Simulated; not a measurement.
# LaBe13: lattice vibrations and screening, part 3 of 4

Aim: for LaBe13, find the equilibrium cell, tighten the relaxation for response calculations, compute the phonons at Γ and, if it has a gap, its response to an electric field and read the electric field gradients at the nuclei.

DFT PBEsol, scalar-relativistic, plane waves, PAW. Earlier steps stand in the parts before.

## Step 4: Tight relaxation for the response runs, with the smearing for a metal

Response functions are second derivatives at a minimum, so forces and stress are first brought close to zero on the mesh and occupations that the response runs use.

File input.yaml:

```yaml
crystal:
  lattice:
    - [0.0, 5.169333972, 5.169333972]
    - [5.169333972, 0.0, 5.169333972]
    - [5.169333972, 5.169333972, 0.0]
  atoms:
    - { symbol: La, position: [0.25, 0.25, 0.25] }
    - { symbol: La, position: [0.75, 0.75, 0.75] }
    - { symbol: Be, position: [0.5, 0.5, 0.5] }
    - { symbol: Be, position: [0.0, 0.0, 0.0] }
    - { symbol: Be, position: [0.787357677, 0.5631383732, 0.212642323] }
    - { symbol: Be, position: [0.212642323, 0.4368616268, 0.787357677] }
    - { symbol: Be, position: [0.5631383732, 0.787357677, 0.4368616268] }
    - { symbol: Be, position: [0.4368616268, 0.212642323, 0.5631383732] }
    - { symbol: Be, position: [0.287357677, 0.9368616268, 0.712642323] }
    - { symbol: Be, position: [0.712642323, 0.0631383732, 0.287357677] }
    - { symbol: Be, position: [0.9368616268, 0.287357677, 0.0631383732] }
    - { symbol: Be, position: [0.0631383732, 0.712642323, 0.9368616268] }
    - { symbol: Be, position: [0.212642323, 0.787357677, 0.5631383732] }
    - { symbol: Be, position: [0.787357677, 0.212642323, 0.4368616268] }
    - { symbol: Be, position: [0.4368616268, 0.5631383732, 0.787357677] }
    - { symbol: Be, position: [0.5631383732, 0.4368616268, 0.212642323] }
    - { symbol: Be, position: [0.712642323, 0.287357677, 0.9368616268] }
    - { symbol: Be, position: [0.287357677, 0.712642323, 0.0631383732] }
    - { symbol: Be, position: [0.0631383732, 0.9368616268, 0.287357677] }
    - { symbol: Be, position: [0.9368616268, 0.0631383732, 0.712642323] }
    - { symbol: Be, position: [0.5631383732, 0.212642323, 0.787357677] }
    - { symbol: Be, position: [0.4368616268, 0.787357677, 0.212642323] }
    - { symbol: Be, position: [0.787357677, 0.4368616268, 0.5631383732] }
    - { symbol: Be, position: [0.212642323, 0.5631383732, 0.4368616268] }
    - { symbol: Be, position: [0.9368616268, 0.712642323, 0.287357677] }
    - { symbol: Be, position: [0.0631383732, 0.287357677, 0.712642323] }
    - { symbol: Be, position: [0.287357677, 0.0631383732, 0.9368616268] }
    - { symbol: Be, position: [0.712642323, 0.9368616268, 0.0631383732] }
basis:
  ecutwfc: 420
kpoints:
  mp_grid: { grid: [6, 6, 6] }
hamiltonian:
  xc: pbesol
scf:
  occupations: { method: fermi_dirac, width: 0.15 }
output:
  forces: true
  stress: true
  eigenvalues: true
relax:
  adjacent_minimum: "off"
  f_tol: 0.001
  max_steps: 60
  cell: { stress_tol: 0.01 }
```

Command:

```console
$ dft run input.yaml --threads 8 --pin off --max-ram 22528MiB --backend cpu --events-out ev --progress --plain --runs-dir out
```

What it wrote:

```text
Warning: RAYON_NUM_THREADS=8 ignored (pool sized by the plan → 8); use --threads N
band count auto-derived: 66 (N_el = 74.0; filled up to band 37; 65 by the electrons, moments and atoms)
Engine: dft, x86_64-unknown-linux-gnu
Pseudopotentials: kind: paw
Pseudopotential: La, paw, valence charge 11, recommended cutoff 420 eV (normal), La.paw
Pseudopotential: Be, paw, valence charge 2, recommended cutoff 420 eV (normal), Be.paw
Functional definition: PBEsol
  exchange = pbesol_x
  correlation = pbesol_c
Crystal: 28 atoms, lattice volume = 276.270 Å³
Basis set: ecut = 420 eV, 5329 PW (Γ), exchange–correlation on 100×100×100 points (8 copies of the dense FFT grid, shifted against one another)
Bands: 66, of which v1, the nominal top of the filled ones, is band 37 counted from 1 (36 counted from 0)
Symmetry: 48 space group operations
Space group: Fm-3c (ITA 226), of the structure as read, at distance tolerance 6.5e-5 Å
k-points: 16 of 216
Non-local potential: La, projectors of the file, l = 0: 3, l = 1: 2, l = 2: 2, l = 3: 3
Non-local potential: Be, projectors of the file, l = 0: 2, l = 1: 2, l = 2: 1
PAW form: soft (Blöchl's): semilocal exchange-correlation on the pseudo side does not see the compensation charge
PAW frozen core: La, regenerated for the run's functional, and the local potential with it (the file was generated under x = pbe(κ = 0.804, μ = 0.2195149727645171), c = pbe(β = 0.06672455060314922))
PAW frozen core: Be, regenerated for the run's functional, and the local potential with it (the file was generated under x = pbe(κ = 0.804, μ = 0.2195149727645171), c = pbe(β = 0.06672455060314922))
PAW one-centre angular grid: La, 590 points (default); XC on 64 Gauss nodes
PAW one-centre angular grid: Be, 110 points (default); XC on 64 Gauss nodes
Initial density: superposition of atomic densities (neutral atoms: chi_scale 0, normalization atom), corrected by the library's trained network
Initial wavefunctions: pseudopotential atomic-orbital guess
Functional: x = pbesol(κ = 0.804, μ = 0.12345679012345678), c = pbesol(β = 0.046)
SCF iter   1: F=—  HF=-14675.620527 eV  |F-HF|=—  |Δ(HF+E_count)|=         —  Δρ=2.71e-3  dr2=4.12e-2  ethr=1.77e-3  ⟨swp⟩=12.1  Hψ=7788  notcnv=0  defer=2
preconditioner: auto → Kerker (q_TF=auto, 2.190 Å⁻¹)  [metal: Δε(μ)=0.076 eV  Ē_g=8.755 eV  σ=0.150 eV  W_gap=0.13  n_scr=58 (ndim 8)  ℏωp=18.7 eV  f_vac=0.000  D(μ)=5.45/eV (n_scr^D=26)]
SCF iter   2: F=—  HF=-14675.612212 eV  |F-HF|=—  |Δ(HF+E_count)|=   8.32e-3  Δρ=1.53e-3  dr2=1.28e-2  ethr=5.57e-5  ⟨swp⟩=1.3  Hψ=1288  notcnv=0  defer=1
SCF iter   3: F=—  HF=-14675.608161 eV  |F-HF|=—  |Δ(HF+E_count)|=   4.05e-3  Δρ=1.53e-4  dr2=9.03e-5  ethr=1.73e-5  ⟨swp⟩=2.0  Hψ=1515  notcnv=0  defer=1
SCF iter   4: F=—  HF=-14675.608015 eV  |F-HF|=—  |Δ(HF+E_count)|=   1.46e-4  Δρ=3.37e-5  dr2=5.58e-6  ethr=1.22e-7  ⟨swp⟩=2.1  Hψ=1681  notcnv=0  defer=1
SCF iter   5: F=—  HF=-14675.608014 eV  |F-HF|=—  |Δ(HF+E_count)|=   9.73e-7  Δρ=5.48e-6  dr2=1.07e-7  ethr=7.53e-9  ⟨swp⟩=2.2  Hψ=1315  notcnv=0  defer=1
SCF iter   6: F=-14675.608014 eV  HF=-14675.608014 eV  |F-HF|=1.16e-9  |Δ(HF+E_count)|=   2.47e-8  Δρ=7.68e-7  dr2=2.26e-9  ethr=1.35e-10  ⟨swp⟩=8.4  Hψ=4257  notcnv=0
SCF 1 converged in 6 iterations: F = -14675.608014 eV  dr2 = 2.26e-9
relax step   1: F+E_penalty+E_count = -14675.60801416 eV  Δ(F+E_penalty+E_count) = +0.000e0 eV  max|allowed force component| = 1.190e-2 eV/Å  Δτ_max = 0.0000 Å  P = +0.066 GPa  Ω = 276.270 Å³  (6 SCF iters, dr2 threshold 1.00e-7 eV, accepted)
Crystal: 28 atoms, lattice volume = 276.473 Å³
Initial density: handed on by an earlier stage of this run
Initial wavefunctions: those handed on with the density
iter 1 solved again at ethr=9.06e-8 eV; its pass at ethr=3.10e-3 eV (dr2=6.70e-5 eV) is discarded
SCF iter   1: F=—  HF=-14675.608456 eV  |F-HF|=—  |Δ(HF+E_count)|=         —  Δρ=1.19e-4  dr2=7.00e-5  ethr=9.06e-8  ⟨swp⟩=2.5  Hψ=4250  notcnv=0
preconditioner: auto → Kerker (q_TF=auto, 2.190 Å⁻¹)  [metal: Δε(μ)=0.082 eV  Ē_g=8.797 eV  σ=0.150 eV  W_gap=0.13  n_scr=58 (ndim 8)  ℏωp=18.7 eV  f_vac=0.000  D(μ)=5.49/eV (n_scr^D=26)]
SCF iter   2: F=—  HF=-14675.608384 eV  |F-HF|=—  |Δ(HF+E_count)|=   7.28e-5  Δρ=7.20e-5  dr2=2.56e-5  ethr=9.06e-8  ⟨swp⟩=1.0  Hψ=1056  notcnv=0
SCF iter   3: F=—  HF=-14675.608364 eV  |F-HF|=—  |Δ(HF+E_count)|=   1.98e-5  Δρ=4.64e-6  dr2=8.84e-8  ethr=3.46e-8  ⟨swp⟩=2.0  Hψ=1450  notcnv=0
SCF iter   4: F=—  HF=-14675.608308 eV  |F-HF|=—  |Δ(HF+E_count)|=   5.56e-5  Δρ=1.10e-6  dr2=2.79e-9  ethr=1.48e-11  ⟨swp⟩=5.1  Hψ=3196  notcnv=0
SCF iter   5: F=-14675.608308 eV  HF=-14675.608308 eV  |F-HF|=4.91e-11  |Δ(HF+E_count)|=  6.73e-11  Δρ=1.71e-7  dr2=1.07e-10  ethr=3.77e-12  ⟨swp⟩=2.0  Hψ=2803  notcnv=0
SCF 2 converged in 5 iterations: F = -14675.608308 eV  dr2 = 1.07e-10
relax step   2: F+E_penalty+E_count = -14675.60830820 eV  Δ(F+E_penalty+E_count) = -2.940e-4 eV  max|allowed force component| = 4.205e-3 eV/Å  Δτ_max = 0.0012 Å  P = -0.010 GPa  Ω = 276.473 Å³  energy of the carried Pulay correction = -2.605e-5 eV  (5 SCF iters, dr2 threshold 1.10e-8 eV, accepted)
Crystal: 28 atoms, lattice volume = 276.436 Å³
iter 1 solved again at ethr=2.19e-8 eV; its pass at ethr=3.10e-3 eV (dr2=1.62e-5 eV) is discarded
SCF iter   1: F=—  HF=-14675.608478 eV  |F-HF|=—  |Δ(HF+E_count)|=         —  Δρ=5.48e-5  dr2=1.71e-5  ethr=2.19e-8  ⟨swp⟩=2.4  Hψ=4221  notcnv=0
preconditioner: auto → Kerker (q_TF=auto, 2.190 Å⁻¹)  [metal: Δε(μ)=0.082 eV  Ē_g=8.798 eV  σ=0.150 eV  W_gap=0.13  n_scr=58 (ndim 8)  ℏωp=18.7 eV  f_vac=0.000  D(μ)=5.49/eV (n_scr^D=26)]
SCF iter   2: F=—  HF=-14675.608404 eV  |F-HF|=—  |Δ(HF+E_count)|=   7.41e-5  Δρ=3.25e-5  dr2=5.89e-6  ethr=2.19e-8  ⟨swp⟩=1.0  Hψ=1056  notcnv=0
SCF iter   3: F=—  HF=-14675.608342 eV  |F-HF|=—  |Δ(HF+E_count)|=   6.17e-5  Δρ=2.47e-6  dr2=2.91e-8  ethr=7.97e-9  ⟨swp⟩=2.0  Hψ=1491  notcnv=0
SCF iter   4: F=-14675.608342 eV  HF=-14675.608342 eV  |F-HF|=4.98e-10  |Δ(HF+E_count)|=   9.49e-9  Δρ=4.24e-7  dr2=8.06e-10  ethr=1.49e-12  ⟨swp⟩=3.2  Hψ=3601  notcnv=0
SCF 3 converged in 4 iterations: F = -14675.608342 eV  dr2 = 8.06e-10
relax step   3: F+E_penalty+E_count = -14675.60834180 eV  Δ(F+E_penalty+E_count) = -3.361e-5 eV  max|allowed force component| = 5.470e-4 eV/Å  Δτ_max = 0.0005 Å  P = +0.003 GPa  Ω = 276.436 Å³  energy of the carried Pulay correction = -2.135e-5 eV  (4 SCF iters, dr2 threshold 1.10e-9 eV, accepted)
Initial wavefunctions: pseudopotential atomic-orbital guess (no wavefunctions were taken with the density)
iter 1 solved again at ethr=7.30e-10 eV; its pass at ethr=3.10e-3 eV (dr2=5.40e-7 eV) is discarded
SCF iter   1: F=—  HF=-14675.608423 eV  |F-HF|=—  |Δ(HF+E_count)|=         —  Δρ=9.24e-7  dr2=4.08e-9  ethr=7.30e-10  ⟨swp⟩=4.5  Hψ=10801  notcnv=0
SCF iter   2: F=—  HF=-14675.608351 eV  |F-HF|=—  |Δ(HF+E_count)|=   7.19e-5  Δρ=2.60e-7  dr2=9.38e-11  ethr=5.52e-12  ⟨swp⟩=2.1  Hψ=1695  notcnv=0
SCF iter   3: F=—  HF=-14675.608351 eV  |F-HF|=—  |Δ(HF+E_count)|=  1.46e-11  Δρ=1.56e-7  dr2=3.54e-11  ethr=1.00e-12  ⟨swp⟩=9.2  Hψ=5185  notcnv=0
SCF iter   4: F=-14675.608351 eV  HF=-14675.608351 eV  |F-HF|=3.64e-12  |Δ(HF+E_count)|=  1.82e-12  Δρ=8.85e-9  dr2=1.55e-13  ethr=1.00e-12  ⟨swp⟩=3.9  Hψ=3577  notcnv=0
SCF 4 converged in 4 iterations: F = -14675.608351 eV  dr2 = 1.55e-13
relax step   4: F+E_penalty+E_count = -14675.60835071 eV  Δ(F+E_penalty+E_count) = -8.902e-6 eV  max|allowed force component| = 5.381e-4 eV/Å  Δτ_max = 0.0000 Å  P = +0.003 GPa  Ω = 276.436 Å³  stress off target by 3.40e-3 GPa  SCF on the basis re-selected at this cell (its energy is not comparable with the rows above)  (4 SCF iters)
basis re-selected at this cell: Δ(F+E_penalty+E_count) = -8.902e-6 eV, ΔP = +0.000 GPa vs the last step (what re-selecting the basis moved, of the pressure what is left beyond the Pulay correction that the steps carried, after the strain that the cell walked since its last selection, with what the two solves' SCF thresholds leave and, on support functions, any second-order correction that the steps lacked; it is no measure of the basis error at this ecutwfc). This SCF's stress stands 3.40e-3 GPa from its target on what of the cell is left free (relax.cell.stress_tol is 1.00e-2 GPa) and its largest allowed force component is 5.38e-4 eV/Å (relax.f_tol is 1.00e-3 eV/Å): within both
SCF converged after 4 iterations
Free energy (F): -14675.608351 eV
Harris-Foulkes:  -14675.608351 eV  (|F-HF|=3.64e-12)
Internal energy: -14675.212850 eV  (E = F + TS)
E sigma→0 (E₀):  -14675.410600 eV
Entropy (-TS):   -0.395501 eV (-14.125 meV/atom)
Fermi energy:    8.254819 eV
--- Per-component energies (eV) ---
  E_band       = 76.641950
  E_kinetic    = 924.042878
  E_local      = -659.854788  (includes V_loc(G=0)·N_el)
  E_nonlocal   = 309.666077
  E_hartree    = 251.620485
  E_xc         = -787.509724
  E_vxc        = -836.021428  (∫ρ·V_xc dr)
  E_paw        = -12144.678985  (= ΣΔE_a)
  E_vpaw       = -164.431742  (= ΣTr[D̂ρ^β])
  E_aug_tail   = -0.000018  (compensation charges beyond the density's cutoff)
  E_ewald      = -2569.085609
  E_core_change = 0.586833  (= ΣΔE_core)
  E_smearing   = -0.395501  (= −TS)
  E_closure    = 0.000000  (closes the sum)
  Σ components = -14675.608351   (vs F -14675.608351, Δ=0.00e0)
--- Forces (eV/Å), atoms counted from 1 ---
  atom   1  La    -0.00000000     0.00000000    -0.00000000
  atom   2  La     0.00000000    -0.00000000     0.00000000
  atom   3  Be    -0.00000000     0.00000000     0.00000000
  atom   4  Be    -0.00000000     0.00000000    -0.00000000
  atom   5  Be     0.00011525    -0.00000000    -0.00053813
  atom   6  Be    -0.00011525     0.00000000     0.00053813
  atom   7  Be    -0.00011525    -0.00000000    -0.00053813
  atom   8  Be     0.00011525     0.00000000     0.00053813
  atom   9  Be     0.00053813     0.00000000    -0.00011525
  atom  10  Be    -0.00053813    -0.00000000     0.00011525
  atom  11  Be    -0.00053813    -0.00000000    -0.00011525
  atom  12  Be     0.00053813     0.00000000     0.00011525
  atom  13  Be    -0.00053813     0.00011525    -0.00000000
  atom  14  Be     0.00053813    -0.00011525     0.00000000
  atom  15  Be    -0.00053813    -0.00011525    -0.00000000
  atom  16  Be     0.00053813     0.00011525     0.00000000
  atom  17  Be    -0.00011525     0.00053813    -0.00000000
  atom  18  Be     0.00011525    -0.00053813     0.00000000
  atom  19  Be    -0.00011525    -0.00053813    -0.00000000
  atom  20  Be     0.00011525     0.00053813     0.00000000
  atom  21  Be    -0.00000000    -0.00053813     0.00011525
  atom  22  Be     0.00000000     0.00053813    -0.00011525
  atom  23  Be    -0.00000000    -0.00053813    -0.00011525
  atom  24  Be     0.00000000     0.00053813     0.00011525
  atom  25  Be     0.00000000    -0.00011525     0.00053813
  atom  26  Be    -0.00000000     0.00011525    -0.00053813
  atom  27  Be    -0.00000000    -0.00011525    -0.00053813
  atom  28  Be     0.00000000     0.00011525     0.00053813
  max |Σ_I F_I| component: 1.98e-17 eV/Å
--- Stress (GPa, compression-positive) ---
        0.003400      -0.000000      -0.000000
       -0.000000       0.003400       0.000000
       -0.000000      -0.000000       0.003400
  P = ⅓ Tr σ = 0.0034 GPa (0.034 kbar)
--- Band table (eV; the first three rows and the last of 16) ---
  k-point 0: bands = ["-23.2519", "-23.2474", "-7.2837", "-7.2837", "-7.2837", "-7.2094", "-7.2094", "-7.2094", "-1.4254", "0.3707", "0.9720", "0.9720", "0.9720", "2.4064", "2.4064", "3.0339", "3.0339", "3.0339", "3.7759", "3.7759", "3.7759", "3.8036", "5.1376", "5.8871", "5.8871", "5.8871", "5.8943", "5.8943", "6.5840", "6.5840", "6.5840", "7.3780", "7.3780", "7.3780", "8.3308", "8.3308", "8.3308", "9.2429", "9.2429", "9.2429", "9.5859", "9.5859", "9.5859", "9.7240", "9.7240", "9.9073", "10.3935", "10.3935", "10.3935", "10.5864", "11.0650", "11.1867", "11.1867", "11.3353", "11.3353", "11.3353", "11.5282", "11.5282", "11.5282", "12.1032", "12.1032", "12.1032", "12.1096", "12.1096", "12.1096", "12.4309"]
  k-point 1: bands = ["-23.2516", "-23.2477", "-7.2801", "-7.2791", "-7.2791", "-7.2161", "-7.2148", "-7.2148", "-1.3290", "0.0816", "1.0329", "1.0329", "1.3207", "2.1393", "2.1393", "2.5849", "3.4224", "3.4224", "3.5007", "3.8228", "3.8228", "4.3087", "5.4681", "5.4681", "5.6209", "5.9482", "5.9482", "5.9751", "6.5376", "6.5376", "6.5862", "6.9248", "7.3014", "7.3014", "7.8878", "8.1973", "8.1973", "8.6952", "8.8698", "8.8698", "9.5931", "9.5931", "9.9396", "10.1858", "10.3713", "10.3713", "10.5154", "10.5907", "10.5907", "10.9308", "11.1266", "11.2955", "11.2955", "11.3117", "11.5396", "11.5396", "11.5851", "11.5851", "11.6090", "12.0922", "12.1516", "12.1516", "12.1776", "12.1776", "12.1782", "12.4919"]
  k-point 2: bands = ["-23.2508", "-23.2486", "-7.2695", "-7.2662", "-7.2662", "-7.2329", "-7.2291", "-7.2291", "-1.0648", "-0.3142", "1.2047", "1.2047", "1.6810", "1.7768", "1.7768", "2.0792", "3.5013", "3.9766", "3.9766", "4.1138", "4.1138", "4.8515", "4.8655", "4.8655", "5.5946", "5.8759", "5.8759", "6.2204", "6.2335", "6.2335", "6.5789", "6.8000", "6.9409", "6.9409", "7.4571", "7.9619", "8.1279", "8.1279", "8.4782", "8.4782", "10.1929", "10.2475", "10.2475", "10.3382", "10.7679", "10.7679", "10.8555", "10.9906", "10.9906", "11.1657", "11.2094", "11.2888", "11.2888", "11.3147", "11.6965", "11.6965", "11.8354", "12.0315", "12.1003", "12.1003", "12.2513", "12.2513", "12.3806", "12.5123", "12.5123", "12.5186"]
  k-point 15: bands = ["-23.2501", "-23.2493", "-7.3057", "-7.2990", "-7.2726", "-7.2257", "-7.2000", "-7.1964", "-0.5957", "-0.4598", "0.4273", "0.7885", "1.3423", "2.0450", "2.9180", "3.0804", "3.3069", "3.6273", "3.8070", "3.8260", "4.7007", "4.8439", "4.8923", "5.1310", "5.1778", "5.1813", "5.6976", "5.8490", "5.9451", "6.1299", "6.4250", "6.6034", "6.7151", "7.1036", "7.2298", "7.4130", "8.3406", "8.4421", "9.0870", "9.3266", "9.7527", "9.9094", "10.3790", "10.4381", "10.5668", "10.8159", "10.8436", "11.1019", "11.1869", "11.2091", "11.2728", "11.2837", "11.3991", "11.4109", "11.6650", "11.6671", "11.7787", "12.1163", "12.1180", "12.3365", "12.4320", "12.6528", "13.0118", "13.1796", "13.4476", "13.5553"]
--- Relaxed structure (3 steps of the walk, 3 accepted, 1 SCFs on fresh bases) ---
  F+E_penalty+E_count = -14675.60835071 eV   max|allowed force component| = 5.381e-4 eV/Å   (the final SCF, on the basis selected at the relaxed cell)
  cell:  # Å, volume = 276.4360 Å³
    - [-3.8215290246716924e-35, 5.170368720658655, 5.170368720658655]
    - [5.170368720658655, -8.279979553455333e-35, 5.170368720658655]
    - [5.170368720658655, 5.170368720658655, -1.4012273090462871e-34]
  atoms:
    - { symbol: La, position: [0.25000000000000006, 0.25000000000000006, 0.25000000000000006] }
    - { symbol: La, position: [0.7500000000000001, 0.7500000000000001, 0.7500000000000001] }
    - { symbol: Be, position: [0.5000000000000001, 0.5000000000000001, 0.5000000000000001] }
    - { symbol: Be, position: [1.0486865216661833e-20, 1.4981236023802719e-21, -5.2434326083309166e-21] }
    - { symbol: Be, position: [0.7873256182464701, 0.5633619894078603, 0.21267438175353004] }
    - { symbol: Be, position: [0.2126743817535302, 0.43663801059213975, 0.7873256182464701] }
    - { symbol: Be, position: [0.5633619894078604, 0.78732561824647, 0.4366380105921398] }
    - { symbol: Be, position: [0.4366380105921399, 0.21267438175353004, 0.5633619894078603] }
    - { symbol: Be, position: [0.28732561824646985, 0.9366380105921399, 0.7126743817535305] }
    - { symbol: Be, position: [0.7126743817535302, 0.06336198940786014, 0.28732561824647] }
    - { symbol: Be, position: [0.9366380105921399, 0.28732561824646985, 0.06336198940786031] }
    - { symbol: Be, position: [0.06336198940786014, 0.7126743817535302, 0.9366380105921401] }
    - { symbol: Be, position: [0.2126743817535301, 0.7873256182464701, 0.5633619894078602] }
    - { symbol: Be, position: [0.7873256182464701, 0.2126743817535302, 0.4366380105921398] }
    - { symbol: Be, position: [0.4366380105921398, 0.5633619894078604, 0.78732561824647] }
    - { symbol: Be, position: [0.5633619894078603, 0.4366380105921399, 0.21267438175353004] }
    - { symbol: Be, position: [0.7126743817535304, 0.28732561824646985, 0.9366380105921398] }
    - { symbol: Be, position: [0.28732561824647007, 0.7126743817535302, 0.0633619894078602] }
    - { symbol: Be, position: [0.06336198940786031, 0.9366380105921399, 0.28732561824646985] }
    - { symbol: Be, position: [0.9366380105921401, 0.06336198940786014, 0.7126743817535303] }
    - { symbol: Be, position: [0.5633619894078603, 0.2126743817535301, 0.7873256182464701] }
    - { symbol: Be, position: [0.43663801059213975, 0.7873256182464701, 0.21267438175353026] }
    - { symbol: Be, position: [0.78732561824647, 0.4366380105921398, 0.5633619894078604] }
    - { symbol: Be, position: [0.21267438175353004, 0.5633619894078603, 0.43663801059213997] }
    - { symbol: Be, position: [0.9366380105921399, 0.7126743817535304, 0.28732561824646985] }
    - { symbol: Be, position: [0.06336198940786017, 0.28732561824647007, 0.7126743817535302] }
    - { symbol: Be, position: [0.28732561824646985, 0.06336198940786034, 0.9366380105921399] }
    - { symbol: Be, position: [0.7126743817535302, 0.9366380105921401, 0.06336198940786009] }
```

It took 37 s on 8 threads of Intel Xeon at 2.50GHz (Skylake/Cascade Lake), shared host; peak memory 1.5 GiB.

Relaxation path:

```
step  energy from step 1 (eV/cell)  largest force component (eV/Å)  pressure (GPa)  volume (Å³)
   1                        0.0000                          0.0119            0.07       276.27
   2                       -0.0003                          0.0042           -0.01       276.47
   3                       -0.0003                          0.0005            0.00       276.44
   4                       -0.0003                          0.0005            0.00       276.44
```

Step 1 is the start. Step 4 repeats the geometry before it on a plane-wave basis chosen anew for that cell, so its energy need not be comparable with the rows above.

|  | before | after | change |
| --- | --- | --- | --- |
| a (Å) | 7.311 | 7.312 | 0.0 % |
| b (Å) | 7.311 | 7.312 | 0.0 % |
| c (Å) | 7.311 | 7.312 | 0.0 % |
| volume (Å³/atom) | 9.87 | 9.87 | +0.1 % |
| shortest distance (Å) | 2.151 | 2.151 | 0.0 % |
| space group (0.01 Å) | Fm-3c | Fm-3c | same |

Forces and stress were held to the start's 48 operations: a distortion of lower symmetry was not tested.

(Continued in part 4 of 4.)
